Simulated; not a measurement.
**ZnNi3 (Pm-3m): fixed-spin-moment curve, by script**

Wanted for ZnNi3 (Pm-3m): a fixed-spin-moment curve.

Computed with the Python package of the program. Level of theory: DFT LDA, plane waves, PAW.

## (1) The system

It takes space group Pm-3m (No. 221, cubic). The conventional cell has a = 3.531 Å, b = 3.531 Å, c = 3.531 Å, α = 90.00°, β = 90.00°, γ = 90.00°. Around Zn (site symmetry m-3m) lie 12 Ni at 2.50 Å. Ni (site symmetry 4/mmm) is surrounded by 4 Zn at 2.50 Å and 8 Ni at 2.50 Å.

No structure file is read: the coordinates are typed or built in the script.

## (2) The script

Input file znni3_fsm.py:

```python
import logging
import sys

import dft as az
from ase import Atoms

logging.basicConfig(stream=sys.stdout, format="%(name)s: %(message)s")
logger = logging.getLogger("dft_job")
logger.setLevel(logging.INFO)

SIGMA = 0.05
XC = "lda"

atoms = Atoms(
    ["Zn", "Ni", "Ni", "Ni"],
    scaled_positions=[
        [0.0, 0.0, 0.0],
        [0.0, 0.5, 0.5],
        [0.5, 0.0, 0.5],
        [0.5, 0.5, 0.0],
    ],
    cell=[
        [3.531467, 0.0, 0.0],
        [0.0, 3.531467, 0.0],
        [0.0, 0.0, 3.531467],
    ],
    pbc=True,
)
crystal = az.Crystal.from_ase(atoms)

calculation = (
    crystal.calculation()
    .occupations(az.OccupationsMethod.FERMI_DIRAC, width=SIGMA)
    .kpoints(7)
    .functional(XC)
)
rows = []
for total in [0.0, 1.1, 2.2, 3.2, 4.3, 5.4]:
    summary = calculation.spin("collinear", total=total, lock="hard").run().report
    up, down = summary["spin_fermi_energies_ev"]
    rows.append((total, summary["free_energy_ev"], up - down, summary["absolute_magnetization_mub"]))
reference = rows[0][1]
rows = [(m, 1000 * (e - reference), split, size) for m, e, split, size in rows]
for row in rows:
    print("; ".join(f"{name} = {round(v, 4) if isinstance(v, float) else v}" for name, v in zip(["total muB", "F - F(0) meV", "EF up - down eV", "absolute muB"], row)))
best = min(rows, key=lambda row: row[1])
logger.info(f"lowest at {best[0]} muB per cell, {best[1]:.1f} meV against the first point")
```

## (3) Running it

Started as:

```sh
$ python znni3_fsm.py
```

Standard output:

```text
DeckWarning: basis.ecutwfc = 420 eV, auto-derived from the records' recommended cutoffs: set by Zn (normal level)
RunWarning: this spin-polarised run has no starting moment large enough to seed its density, and nothing else in its deck makes the two spin channels differ, so an SCF from that start keeps the magnetisation at zero until it first converges, unless a state [...]
total muB = 0.0; F - F(0) meV = 0.0; EF up - down eV = 0.0; absolute muB = 0.0
total muB = 1.1; F - F(0) meV = -22.3302; EF up - down eV = -0.018; absolute muB = 1.1867
total muB = 2.2; F - F(0) meV = 181.5615; EF up - down eV = 0.9444; absolute muB = 2.2
total muB = 3.2; F - F(0) meV = 859.4619; EF up - down eV = 1.7958; absolute muB = 3.2
total muB = 4.3; F - F(0) meV = 2072.8813; EF up - down eV = 2.9628; absolute muB = 4.3
total muB = 5.4; F - F(0) meV = 4065.3433; EF up - down eV = 4.3581; absolute muB = 5.4
dft_job: lowest at 1.1 muB per cell, -22.3 meV against the first point
```

(Warnings from the package without file and line, shortened.)

It took 46 s on 1 thread of Arm Neoverse V1, shared host; peak memory 0.47 GiB.

## (4) Run by run

The 6 runs, in the order started:

| run | total moment held (μB) | energy from run 2 (meV/atom) | moment (μB/cell) | SCF cycles | CPU time (s) |
| --- | --- | --- | --- | --- | --- |
| 1 | 0.0 | 5.58 | 0.00 | 11 | 9.8 |
| 2 | 1.1 | 0.00 | 1.10 | 13 | 7.2 |
| 3 | 2.2 | 50.97 | 2.20 | 12 | 6.4 |
| 4 | 3.2 | 220.45 | 3.20 | 12 | 6.7 |
| 5 | 4.3 | 523.80 | 4.30 | 12 | 6.9 |
| 6 | 5.4 | 1021.92 | 5.40 | 12 | 7 |

Energies are free energies F = E - TS of the smeared occupations. 

## (5) Outcome

| quantity | value |
| --- | --- |
| runs compared | 6 |
| range of energy | 1021.92 meV/atom |
| lowest point, total moment held (μB) | 1.1 |

**Reading.** The lowest point lies at 1.1 μB a cell, 22.3 meV below the point at 0 μB; at 5.4 μB the energy is 4088 meV above the lowest. Caveats:
- For a metal this k-point mesh is coarse: on a finer one energies can move by several to tens of meV an atom and pressures by half a GPa or more, differences at one mesh by less.
- This cell is a computed structure, which may not be the phase found in nature.
- Only points where the Fermi levels of the two spins meet (minima, maxima and zero moment) are free solutions; a shallow minimum can lie between the points.
